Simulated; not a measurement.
# MnH2O2: one candidate structure, part 3 of 4

Aim: relax MnH2O2 from this start, structure listed in a database for this formula (Cm, No. 8), and see where it ends.

DFT PBE, scalar-relativistic, plane waves, PAW.

### 4 Variant: ecutwfc 22.0 Ry, preconditioner resta

The input, input.yaml:

```yaml
crystal:
  lattice:
    - [2.9107515753, -1.680516233, 0.002675698]
    - [2.9107515753, 1.680516233, 0.002675698]
    - [-0.0044765232, 0.0, 4.8128085345]
  atoms:
    - { symbol: Mn, position: [0.9121416919, 0.9121416919, 0.0220817275], spin: 4.61 }
    - { symbol: H, position: [0.5787584604, 0.5787584604, 0.4457360448] }
    - { symbol: H, position: [0.2454274964, 0.2454274964, 0.5984212832] }
    - { symbol: O, position: [0.5787943957, 0.5787943957, 0.2435779291] }
    - { symbol: O, position: [0.2454637656, 0.2454637656, 0.8005790153] }
basis:
  ecutwfc: "22.0 Ry"
kpoints:
  mp_grid: { grid: [12, 12, 8] }
hamiltonian:
  xc: pbe
scf:
  occupations: { method: gaussian, width: 0.02 }
  mixing: { preconditioner: resta }
output:
  forces: true
  eigenvalues: true
  stress: true
magnetization:
  spin_polarized: true
```

Command:

```sh
$ dft run input.yaml --threads 1 --pin off --max-ram 2560MiB --backend cpu --events-out ev --progress --plain --runs-dir out
```

Standard output:

```text
Warning: basis.ecutwfc = 299.325248705868 eV is below the records' recommended 420 eV, and the density's cutoff is lower with it unless basis.ecutrho_ratio is high enough to keep the records' density cutoff: compare with a run at a higher cutoff
Warning: RAYON_NUM_THREADS=1 ignored (pool sized by the plan → 1); use --threads N
Engine: dft, x86_64-unknown-linux-gnu
Pseudopotentials: kind: paw
Pseudopotential: Mn, paw, valence charge 15, recommended cutoff 420 eV (normal), Mn.paw
Pseudopotential: H, paw, valence charge 1, recommended cutoff 420 eV (normal), H.paw
Pseudopotential: O, paw, valence charge 6, recommended cutoff 420 eV (normal), O.paw
Functional definition: PBE
  parameter kappa = 0.804
  parameter beta = 0.06672455060314922
  exchange = pbe_x(kappa = kappa, mu = beta*pi^2/3)
  correlation = pbe_c(beta = beta)
Crystal: 5 atoms, lattice volume = 47.084 Å³
Basis set: ecut = 299.325248705868 eV, 565 PW (Γ), exchange–correlation on 40×40×60 points (8 copies of the dense FFT grid, shifted against one another)
Bands: 22, of which v1, the nominal top of the filled ones, is band 15 counted from 1 (14 counted from 0)
Symmetry: 2 space group operations
Space group: Cm (ITA 8), of the structure as read, at distance tolerance 3.6e-5 Å
Magnetic group: BNS 8.32 (UNI 39), of the structure as read, at distance tolerance 3.6e-5 Å
k-points: 320 of 1152 (time reversal used)
Non-local potential: Mn, projectors of the file, l = 0: 3, l = 1: 2, l = 2: 3, l = 3: 1
Non-local potential: H, projectors of the file, l = 0: 2, l = 1: 1
Non-local potential: O, projectors of the file, l = 0: 2, l = 1: 2, l = 2: 1
PAW form: soft (Blöchl's): semilocal exchange-correlation on the pseudo side does not see the compensation charge
PAW one-centre angular grid: Mn, 590 points (default); XC on 64 Gauss nodes
PAW one-centre angular grid: H, 110 points (default); XC on 64 Gauss nodes
PAW one-centre angular grid: O, 110 points (default); XC on 64 Gauss nodes
Initial density: superposition of atomic densities (chi_scale 0.1, normalization cell, long waves kept (reshape's long-wave potential 0.16 eV rms))
Starting moments: Σ|m| = 4.61 μB on 1 of 5 sites
Initial wavefunctions: pseudopotential atomic-orbital guess
Functional: x = pbe(κ = 0.804, μ = 0.2195149727645171), c = pbe(β = 0.06672455060314922)
SCF iter   1: F=—  HF=-5068.887160 eV  |F-HF|=—  |Δ(HF+E_count)|=         —  Δρ=1.21e-1 (↑1.21e-1 ↓8.10e-2)  dr2=1.90e1  dr2_m=4.49e-1  M=4.941 μB ∫|m|=4.941 μB  β_m=0.30  ethr=3.10e-3  ⟨swp⟩=5.0  Hψ=55666  notcnv=0
Mixer restart at iter 1: flushing history
preconditioner: resta → none: no Penn estimate of ε∞ (the spectrum reads as a metal's), so the residual is mixed unfiltered; type scf.mixing.eps_inf to filter at a value of your own  [metal: Δε(μ)=0.007 eV  Ē_g=13.144 eV  σ=0.020 eV  W_gap=0.20  ℏωp=24.8 eV]
SCF iter   2: F=—  HF=-5065.149374 eV  |F-HF|=—  |Δ(HF+E_count)|=    3.74e0  Δρ=3.53e-2 (↑3.53e-2 ↓2.86e-2)  dr2=1.19e0  dr2_m=1.31e-1  M=5.000 μB ∫|m|=5.000 μB  β_m=0.31  ethr=3.10e-3  ⟨swp⟩=3.1  Hψ=35745  notcnv=0  defer=1664
preconditioner: resta → Resta (q_TF=auto, 2.517 Å⁻¹)  ε∞=4.3, the Penn estimate 4.272666603567725  [insulator: Δε(μ)=0.865 eV  Ē_g=13.708 eV  σ=0.020 eV  W_gap=1.00  ℏωp=24.8 eV]
spin=Collinear: Resta preconditioning applied to the charge; magnetization (m = ρ↑ − ρ↓) channel mixes plain (no charge-response kernel on spin).
SCF iter   3: F=—  HF=-5064.942418 eV  |F-HF|=—  |Δ(HF+E_count)|=   2.07e-1  Δρ=2.32e-2 (↑2.32e-2 ↓1.87e-2)  dr2=4.39e-1  dr2_m=5.51e-2  M=5.000 μB ∫|m|=5.000 μB  β_m=0.52  ethr=3.10e-3  ⟨swp⟩=2.0  Hψ=22270  notcnv=0  defer=1670
SCF iter   4: F=—  HF=-5064.855655 eV  |F-HF|=—  |Δ(HF+E_count)|=   8.68e-2  Δρ=5.08e-3 (↑4.83e-3 ↓5.08e-3)  dr2=3.06e-2  dr2_m=7.42e-4  M=5.000 μB ∫|m|=5.000 μB  β_m=0.61  ethr=1.51e-3  ⟨swp⟩=2.6  Hψ=21880  notcnv=0  defer=1666
SCF iter   5: F=—  HF=-5064.857454 eV  |F-HF|=—  |Δ(HF+E_count)|=   1.80e-3  Δρ=1.75e-3 (↑1.75e-3 ↓1.17e-3)  dr2=2.61e-3  dr2_m=2.26e-4  M=5.000 μB ∫|m|=5.000 μB  β_m=0.80  ethr=1.05e-4  ⟨swp⟩=2.5  Hψ=22804  notcnv=0  defer=1666
SCF iter   6: F=—  HF=-5064.859730 eV  |F-HF|=—  |Δ(HF+E_count)|=   2.28e-3  Δρ=4.79e-4 (↑4.79e-4 ↓2.55e-4)  dr2=1.62e-4  dr2_m=2.50e-5  M=5.000 μB ∫|m|=5.000 μB  β_m=0.85  ethr=8.99e-6  ⟨swp⟩=2.0  Hψ=22689  notcnv=0  defer=1666
SCF iter   7: F=—  HF=-5064.859823 eV  |F-HF|=—  |Δ(HF+E_count)|=   9.28e-5  Δρ=1.68e-4 (↑1.60e-4 ↓1.68e-4)  dr2=3.82e-5  dr2_m=1.94e-7  M=5.000 μB ∫|m|=5.000 μB  β_m=0.80  ethr=5.59e-7  ⟨swp⟩=2.0  Hψ=21254  notcnv=0  defer=1666
SCF iter   8: F=—  HF=-5064.859829 eV  |F-HF|=—  |Δ(HF+E_count)|=   6.19e-6  Δρ=7.24e-5 (↑7.24e-5 ↓7.04e-5)  dr2=5.52e-6  dr2_m=5.78e-7  M=5.000 μB ∫|m|=5.000 μB  β_m=0.71  ethr=1.32e-7  ⟨swp⟩=2.0  Hψ=20636  notcnv=0  defer=1666
SCF iter   9: F=—  HF=-5064.859832 eV  |F-HF|=—  |Δ(HF+E_count)|=   2.90e-6  Δρ=2.19e-5 (↑1.67e-5 ↓2.19e-5)  dr2=3.88e-7  dr2_m=7.33e-8  M=5.000 μB ∫|m|=5.000 μB  β_m=0.85  ethr=1.90e-8  ⟨swp⟩=2.0  Hψ=19213  notcnv=0  defer=1666
SCF iter  10: F=—  HF=-5064.859834 eV  |F-HF|=—  |Δ(HF+E_count)|=   1.68e-6  Δρ=3.96e-6 (↑3.96e-6 ↓2.93e-6)  dr2=1.95e-8  dr2_m=1.28e-9  M=5.000 μB ∫|m|=5.000 μB  β_m=0.93  ethr=1.34e-9  ⟨swp⟩=2.0  Hψ=20633  notcnv=0  defer=1666
SCF iter  11: F=-5064.859834 eV  HF=-5064.859834 eV  |F-HF|=1.32e-9  |Δ(HF+E_count)|=   5.79e-8  Δρ=1.94e-6 (↑1.94e-6 ↓9.63e-7)  dr2=2.99e-9  dr2_m=3.10e-10  M=5.000 μB ∫|m|=5.000 μB  ethr=6.74e-11  ⟨swp⟩=7.4  Hψ=68212  notcnv=0
SCF 1 converged in 11 iterations: F = -5064.859834 eV  dr2 = 2.99e-9
SCF converged after 11 iterations
Magnetization: 5.0000 μB (17.0000 up, 12.0000 down)
Absolute magnetization: 5.0000 μB (∫|ρ↑−ρ↓|, with the PAW one-centre terms)
Spin contamination: 0.0044 ħ² per cell (⟨S²⟩ above its minimum at these occupations)
Per-site moments (μB) at R_I (Å): [(4.225339029800688, 0.9132696470606363), (0.004186671542837804, 0.4013413594542472), (0.004186306681532355, 0.40134059618580126), (0.042508365642025044, 0.4013413594542472), (0.04250821161204533, 0.40134059618580126)]
Free energy (F): -5064.859834 eV
Harris-Foulkes:  -5064.859834 eV  (|F-HF|=1.32e-9)
Internal energy: -5064.859834 eV  (E = F + TS)
E sigma→0 (E₀):  -5064.859834 eV
Fermi energy:    7.060740 eV
--- Per-component energies (eV) ---
  E_band       = -400.474220
  E_kinetic    = 683.017092
  E_local      = -3570.038501  (includes V_loc(G=0)·N_el)
  E_nonlocal   = 351.541772
  E_hartree    = 1438.229942
  E_xc         = -276.711953
  E_vxc        = -353.446759  (∫ρ·V_xc dr)
  E_paw        = -1626.934309  (= ΣΔE_a)
  E_vpaw       = -388.020729  (= ΣTr[D̂ρ^β])
  E_aug_tail   = 0.015686  (compensation charges beyond the density's cutoff)
  E_ewald      = -2063.979563
  E_smearing   = -0.000000  (= −TS)
  E_closure    = 0.000000  (closes the sum)
  Σ components = -5064.859834   (vs F -5064.859834, Δ=0.00e0)
--- Forces (eV/Å), atoms counted from 1 ---
  atom   1  Mn    -0.00034010    -0.00000000    -0.00013463
  atom   2  H      0.00020009    -0.00000000    -0.04498499
  atom   3  H      0.00009547     0.00000000     0.04493902
  atom   4  O     -0.00003225     0.00000000     0.09841892
  atom   5  O      0.00007635    -0.00000000    -0.09823855
  max |Σ_I F_I| component: 4.40e-7 eV/Å
--- Stress (GPa, compression-positive) ---
       -0.114640       0.000000       0.000432
        0.000000      -0.114335      -0.000000
        0.000432      -0.000000      -0.263907
  P = ⅓ Tr σ = -0.1643 GPa (-1.643 kbar)
--- Band table (eV; the first three rows and the last of 640) ---
  k-point 0 ↑: bands = ["-74.3430", "-43.1335", "-43.0653", "-43.0653", "-14.1484", "-13.2206", "-2.7100", "0.4101", "1.5646", "1.5647", "3.5598", "3.5599", "4.6243", "4.6243", "4.7121", "6.7286", "6.7287", "7.2889", "11.5041", "14.9794", "19.2671", "19.2673"]
  k-point 1 ↑: bands = ["-74.3430", "-43.1345", "-43.0654", "-43.0653", "-14.1176", "-13.2616", "-2.6287", "0.2447", "1.5722", "1.5723", "3.5377", "3.5377", "4.6209", "4.6209", "4.7016", "6.7445", "6.7446", "7.4979", "11.5084", "14.8276", "19.0017", "19.2534"]
  k-point 2 ↑: bands = ["-74.3430", "-43.1312", "-43.0633", "-43.0632", "-14.0238", "-13.3714", "-2.3591", "-0.1141", "1.6064", "1.6065", "3.5212", "3.5212", "4.6280", "4.6280", "4.6948", "6.7952", "6.7953", "8.0653", "11.4043", "14.6586", "18.0837", "19.2346"]
  k-point 319 ↓: bands = ["-69.3473", "-38.2484", "-38.1908", "-38.1688", "-13.3764", "-13.2565", "-1.2512", "-1.0847", "1.8848", "2.3991", "2.7539", "2.9986", "8.5750", "9.3378", "9.5106", "9.8919", "10.3519", "12.3607", "12.6124", "15.1802", "16.0819", "16.5994"]
```

Wall time 27 s (1 thread of Intel Xeon 6975P-C (Granite Rapids), shared host); peak memory 0.67 GiB.

```csv
run,ending,energy change,pressure (GPa),gap (eV),abs. moment (μB),force (eV/Å),cycles,time
step 3,converged,0,0.0,0.46,5.00,0.00,-,6.1 min
variant,converged,+226.1 meV/atom,-0.2,0.46,5.00,0.10,11,27 s
```

Changing the cutoff and mixing moves the energy by +226.1 meV/atom, and the largest force goes from 0.00 to 0.10 eV/Å. Mixing only sets the path, so the shift comes from the other change. The lower cutoff gives the higher energy: the smaller basis describes the state less well. The log warns that the cutoff is under what these potentials recommend, so the shift is basis error. These settings are too coarse to quote as the system's properties.

[end of part 3 of 4]
